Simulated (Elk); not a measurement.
# NbTe (P-6m2) in Elk: reference runs, part 2 of 2

Elk 11.2.3 (patched build). The steps go on from the part before.

### Step 3. Single point, PBE (atoms moved at random, drawn with an rms of 0.05 Å)

Contents of elk.in:

```
tasks
  0

xctype
  20

rgkmax
  10.0

gmaxvr
  20.0

lmaxapw
  10

lmaxo
  10

nrmtscf
  1.5

nxlo
  2

lorbcnd
  .true.

nempty
  8

epspot
  1e-06

epsengy
  1e-05

maxscl
  120

stype
  3

swidth
  0.001837466

tforce
  .true.

sppath
  './'

avec
  6.99760743718 0.00000000000 0.00000000000
  -3.49880371859 6.06010580639 0.00000000000
  0.00000000000 0.00000000000 6.98104703658

atoms
  2
  'Te.in'
  1
  0.6653620000 0.3295180000 -0.0056360000   0.000 0.000 0.000
  'Nb.in'
  1
  0.0006730000 -0.0027150000 0.5068540000   0.000 0.000 0.000

ngridk
  8 8 7
```

Contents of Te.in:

```
 'Te'                                       : spsymb
 'tellurium'                                : spname
  -52.0000                                  : spzn
   232600.5708                              : spmass
  0.277350E-06    2.4700    40.9670    600    : rminsp, rmt, rmaxsp, nrmt
  17                                        : nstsp
   1   0   1   2.00000  T                   : nsp, lsp, ksp, occsp, spcore
   2   0   1   2.00000  T
   2   1   1   2.00000  T
   2   1   2   4.00000  T
   3   0   1   2.00000  T
   3   1   1   2.00000  T
   3   1   2   4.00000  T
   3   2   2   4.00000  T
   3   2   3   6.00000  T
   4   0   1   2.00000  T
   4   1   1   2.00000  T
   4   1   2   4.00000  T
   4   2   2   4.00000  F
   4   2   3   6.00000  F
   5   0   1   2.00000  F
   5   1   1   2.00000  F
   5   1   2   2.00000  F
   1                                        : apword
    0.1500   0  F                           : apwe0, apwdm, apwve
   0                                        : nlx
   5                                        : nlorb
   0   2                                    : lorbl, lorbord
    0.1500   0  F                           : lorbe0, lorbdm, lorbve
    0.1500   1  F
   1   2                                    : lorbl, lorbord
    0.1500   0  F                           : lorbe0, lorbdm, lorbve
    0.1500   1  F
   2   2                                    : lorbl, lorbord
    0.1500   0  F                           : lorbe0, lorbdm, lorbve
    0.1500   1  F
   2   2                                    : lorbl, lorbord
    0.1500   0  F                           : lorbe0, lorbdm, lorbve
   -1.5022   0  T
   0   2                                    : lorbl, lorbord
    0.1500   0  F                           : lorbe0, lorbdm, lorbve
   -0.5594   0  T
```

Contents of Nb.in:

```
 'Nb'                                       : spsymb
 'niobium'                                  : spname
  -41.0000                                  : spzn
   169357.9704                              : spmass
  0.312348E-06    2.4700    48.5558    600    : rminsp, rmt, rmaxsp, nrmt
  15                                        : nstsp
   1   0   1   2.00000  T                   : nsp, lsp, ksp, occsp, spcore
   2   0   1   2.00000  T
   2   1   1   2.00000  T
   2   1   2   4.00000  T
   3   0   1   2.00000  T
   3   1   1   2.00000  T
   3   1   2   4.00000  T
   3   2   2   4.00000  T
   3   2   3   6.00000  T
   4   0   1   2.00000  F
   4   1   1   2.00000  F
   4   1   2   4.00000  F
   4   2   2   3.00000  F
   4   2   3   1.00000  F
   5   0   1   1.00000  F
   1                                        : apword
    0.1500   0  F                           : apwe0, apwdm, apwve
   0                                        : nlx
   6                                        : nlorb
   0   2                                    : lorbl, lorbord
    0.1500   0  F                           : lorbe0, lorbdm, lorbve
    0.1500   1  F
   1   2                                    : lorbl, lorbord
    0.1500   0  F                           : lorbe0, lorbdm, lorbve
    0.1500   1  F
   2   2                                    : lorbl, lorbord
    0.1500   0  F                           : lorbe0, lorbdm, lorbve
    0.1500   1  F
   0   2                                    : lorbl, lorbord
    0.1500   0  F                           : lorbe0, lorbdm, lorbve
   -2.1446   0  T
   1   2                                    : lorbl, lorbord
    0.1500   0  F                           : lorbe0, lorbdm, lorbve
   -1.2440   0  T
   2   2                                    : lorbl, lorbord
    0.1500   0  F                           : lorbe0, lorbdm, lorbve
   -0.1141   0  T
```

Potentials or basis: APW+lo converged.

Started as:

```console
OMP_NUM_THREADS=2 elk
```

INFO.OUT:

```text
┌─────────────────────────┐
│ Elk code version 11.2.3 │
└─────────────────────────┘

All units are atomic (Hartree, Bohr, etc.)

┌─────────────────────────────────────────────────┐
│ Ground-state run starting from atomic densities │
└─────────────────────────────────────────────────┘

Lattice vectors :
   6.997607437       0.000000000       0.000000000
  -3.498803719       6.060105806       0.000000000
   0.000000000       0.000000000       6.981047037

Reciprocal lattice vectors :
  0.8979048001      0.5184055780      -0.000000000
   0.000000000       1.036811156       0.000000000
   0.000000000      -0.000000000      0.9000348048

Unit cell volume      :    296.0399663
Brillouin zone volume :   0.8378943443

Muffin-tin inner radius fraction :   0.1000000000E-01

Nuclei treated as point charges

Species : 1 (Te)
 parameters loaded from : Te.in
 name : tellurium
 nuclear charge    :   -52.00000000
 electronic charge :    52.00000000
 atomic mass :    232600.5708
 muffin-tin radius :    2.470000000
 number of radial points in muffin-tin :    897
 inner part over the whole radius :   0.9905581787E-02
 number on inner part of muffin-tin    :    645
 approximate nuclear radius :   0.8944870508E-04
 number of mesh points to nuclear radius :    339
 atomic positions (lattice), magnetic fields (Cartesian) :
  1 :   0.00000000  0.00000000  0.00000000    0.00000000  0.00000000  0.00000000

Species : 2 (Nb)
 parameters loaded from : Nb.in
 name : niobium
 nuclear charge    :   -41.00000000
 electronic charge :    41.00000000
 atomic mass :    169357.9704
 muffin-tin radius :    2.470000000
 number of radial points in muffin-tin :    897
 inner part over the whole radius :   0.9876542700E-02
 number on inner part of muffin-tin    :    643
 approximate nuclear radius :   0.8268951942E-04
 number of mesh points to nuclear radius :    330
 atomic positions (lattice), magnetic fields (Cartesian) :
  1 :   0.33531100  0.66776700  0.51249000    0.00000000  0.00000000  0.00000000

Total number of atoms per unit cell :    2
Total muffin-tin volume :    126.2436274
 ratio of muffin-tin to unit cell volume :   0.4264411626

Spin treatment :
 spin-unpolarised

Number of Bravais lattice symmetries :   24
Number of crystal symmetries         :    1
Crystal has no inversion symmetry
Complex Hermitian eigensolver will be used

k-point grid :      8     8     7
k-point offset :    0.000000000       0.000000000       0.000000000
k-point set is reduced with full crystal symmetry group
Total number of k-points :      448

Muffin-tin radius times maximum |G+k| :    10.00000000
 using average radius
Maximum |G+k| for APW functions       :    4.048582996
Maximum (1/2)|G+k|²                   :    8.195512138
Maximum |G| for potential and density :    20.00000000
Constant for pseudocharge density :   12
 order of it for each species :   19  19
 order of it for pair densities of each species (exact exchange by exxq0 0: 23) :   19  19
Radial integration step length :    1

G-vector grid sizes :     45    45    45
Number of G-vectors :    40029

Maximum angular momentum used for
 APW functions            :   10
 outer part of muffin-tin :   10
 inner part of muffin-tin :    2

Total nuclear charge    :   -93.00000000
Total core charge       :    64.00000000
Total valence charge    :    29.00000000
Total excess charge     :    0.000000000
Total electronic charge :    93.00000000

Effective Wigner radius, rₛ :   0.9125561495

Number of empty states         :     16
Total number of valence states :     31
Total number of core states    :     64

Conduction state local-orbitals added automatically
Third-order local-orbitals added for an l without core states : F
Total number of local-orbitals :    307

Exchange-correlation functional :     20     0     0
 Perdew-Burke-Ernzerhof, Phys. Rev. Lett. 77, 3865 (1996)
 gradient requirement :    1
 generalised gradient approximation (GGA)

Smearing type :    3
 Fermi-Dirac
Smearing width :   0.1837466000E-02
Effective electronic temperature (K) :    580.2258717

Mixing type :    3
 Broyden mixing, J. Phys. A: Math. Gen. 17, L317 (1984)

Kohn-Sham potential initialised from atomic data

┌──────────────────────────────┐
│ Self-consistent loop started │
└──────────────────────────────┘

┌─────────────────┐
│ Loop number : 1 │
└─────────────────┘

Energies :
 Fermi                       :     0.26888366034832
 sum of occupied eigenvalues :     -6398.1916313722
 electron kinetic            :      11138.693383336
 core electron kinetic       :      10893.072838726
 Coulomb                     :     -21461.870882548
 Coulomb potential           :     -17146.190775869
 nuclear-nuclear             :     -1168.8309676193
 electron-nuclear            :     -23464.233285981
 Madelung                    :     -12888.775494614
 xc potential                :     -390.69423883874
 exchange                    :     -290.14899518363
 correlation                 :     -4.9678840323341
 electron entropic           :    -0.48593495098230E-03
 total energy                :     -10618.294864363
[... 9 lines left out ...]
Charges :
 core                        :    64.00000000
 valence                     :    29.00000000
 interstitial                :    4.661833468
 muffin-tins (core leakage)
  species : 1 (Te)
   atom 1                    :    49.80411474     (  0.8631471156E-03)
  species : 2 (Nb)
   atom 1                    :    38.53405179     (  0.1491954741E-05)
 total in muffin-tins        :    88.33816653
 total calculated charge     :    92.99913479
 total charge                :    93.00000000
 error                       :   0.8652068671E-03

┌─────────────────┐
│ Loop number : 2 │
└─────────────────┘

Energies :
 Fermi                       :     0.26978295553875
 sum of occupied eigenvalues :     -6398.1331848048
 electron kinetic            :      11138.668900998
 core electron kinetic       :      10893.009504791
 Coulomb                     :     -21461.930122473
 Coulomb potential           :     -17146.142426503
 nuclear-nuclear             :     -1168.8309676193
 electron-nuclear            :     -23464.398352451
 Madelung                    :     -12888.858909222
 xc potential                :     -390.65965929925
 exchange                    :     -290.15363770016
 correlation                 :     -4.9678815628283
 electron entropic           :    -0.48529670314136E-03
 total energy                :     -10618.383226035
[... 9 lines left out ...]
Charges :
 core                        :    64.00000000
 valence                     :    29.00000000
 interstitial                :    4.657441894
 muffin-tins (core leakage)
  species : 1 (Te)
   atom 1                    :    49.80041097     (  0.8628679691E-03)
  species : 2 (Nb)
   atom 1                    :    38.54214713     (  0.1488118805E-05)
 total in muffin-tins        :    88.34255811
 total calculated charge     :    92.99913509
 total charge                :    93.00000000
 error                       :   0.8649142378E-03

RMS change in Kohn-Sham potential (target) :   0.1043787674     (  0.1000000000E-05)
Absolute change in total energy (target)   :   0.8836167201E-01 (  0.1000000000E-04)

[... 14 loops left out; their totals and residuals stand in TOTENERGY.OUT and RMSDVS.OUT ...]

┌──────────────────┐
│ Loop number : 17 │
└──────────────────┘

Energies :
 Fermi                       :     0.41725821994076
 sum of occupied eigenvalues :     -6385.7214574735
 electron kinetic            :      11141.952951050
 core electron kinetic       :      10892.503066484
 Coulomb                     :     -21464.013494955
 Coulomb potential           :     -17142.406184573
 nuclear-nuclear             :     -1168.8309676193
 electron-nuclear            :     -23471.791695585
 Madelung                    :     -12892.810402668
 xc potential                :     -385.26822395036
 exchange                    :     -290.36636314533
 correlation                 :     -4.9668118390757
 electron entropic           :    -0.42152661684745E-03
 total energy                :     -10617.394140416
[... 9 lines left out ...]
Charges :
 core                        :    64.00000000
 valence                     :    29.00000000
 interstitial                :    4.414036754
 muffin-tins (core leakage)
  species : 1 (Te)
   atom 1                    :    49.73057138     (  0.8343128461E-03)
  species : 2 (Nb)
   atom 1                    :    38.85539187     (  0.1371778406E-05)
 total in muffin-tins        :    88.58596325
 total calculated charge     :    92.99916461
 total charge                :    93.00000000
 error                       :   0.8353913675E-03

RMS change in Kohn-Sham potential (target) :   0.4953044533E-08 (  0.1000000000E-05)
Absolute change in total energy (target)   :   0.5485362635E-05 (  0.1000000000E-04)

Convergence targets achieved

┌──────────────────┐
│ Loop number : 18 │
└──────────────────┘

Energies :
 Fermi                       :     0.41725822168085
 sum of occupied eigenvalues :     -6385.7214573613
 electron kinetic            :      11141.952951220
 core electron kinetic       :      10892.503066583
 Coulomb                     :     -21464.013495021
 Coulomb potential           :     -17142.406184557
 nuclear-nuclear             :     -1168.8309676193
 electron-nuclear            :     -23471.791695708
 Madelung                    :     -12892.810402743
 xc potential                :     -385.26822402450
 exchange                    :     -290.36636314764
 correlation                 :     -4.9668118392327
 electron entropic           :    -0.42152661625547E-03
 total energy                :     -10617.394140314
[... 9 lines left out ...]
Charges :
 core                        :    64.00000000
 valence                     :    29.00000000
 interstitial                :    4.414036757
 muffin-tins (core leakage)
  species : 1 (Te)
   atom 1                    :    49.73057137     (  0.8343128478E-03)
  species : 2 (Nb)
   atom 1                    :    38.85539187     (  0.1371775422E-05)
 total in muffin-tins        :    88.58596324
 total calculated charge     :    92.99916461
 total charge                :    93.00000000
 error                       :   0.8353913663E-03

┌──────────────────────────────┐
│ Self-consistent loop stopped │
└──────────────────────────────┘

Warning : core states of species 1 leak from the muffin-tin :   0.8343128478E-03

Wrote STATE.OUT

Warning : forces can be off the total's slope at a low rgkmax or by a GGA

Forces :
 species :    1 (Te)
  atom :    1
   Hellmann-Feynman          :    -0.00724581   -0.01623364   -0.02678326
   IBS                       :     0.00822880    0.01688944    0.03545780
   total force               :     0.00098299    0.00065580    0.00867454
   total magnitude           :     0.00875466
 species :    2 (Nb)
  atom :    1
   Hellmann-Feynman          :    -0.00529690   -0.00337683   -0.06159141
   IBS                       :     0.00431392    0.00272103    0.05291687
   total force               :    -0.00098299   -0.00065580   -0.00867454
   total magnitude           :     0.00875466
```

Hardware: 2 threads of Arm Neoverse N1, shared host.

What came out:

```
Free energy                          : -288914.0129 eV
Largest force                        : 0.450 eV/Å
Band gap on the k mesh               : none (metal or under the smearing width)
Density of states at the Fermi level : 1.40 states/eV per cell
```

Forces in eV/Å, atoms in the order of the input:
```
Te   0.051  0.034  0.446
Nb  -0.051 -0.034 -0.446
```

Caveat: forces at this basis size can be off by some per cent; some core charge leaks from the spheres. The run has no spin-orbit coupling, so splittings on Te are missing.
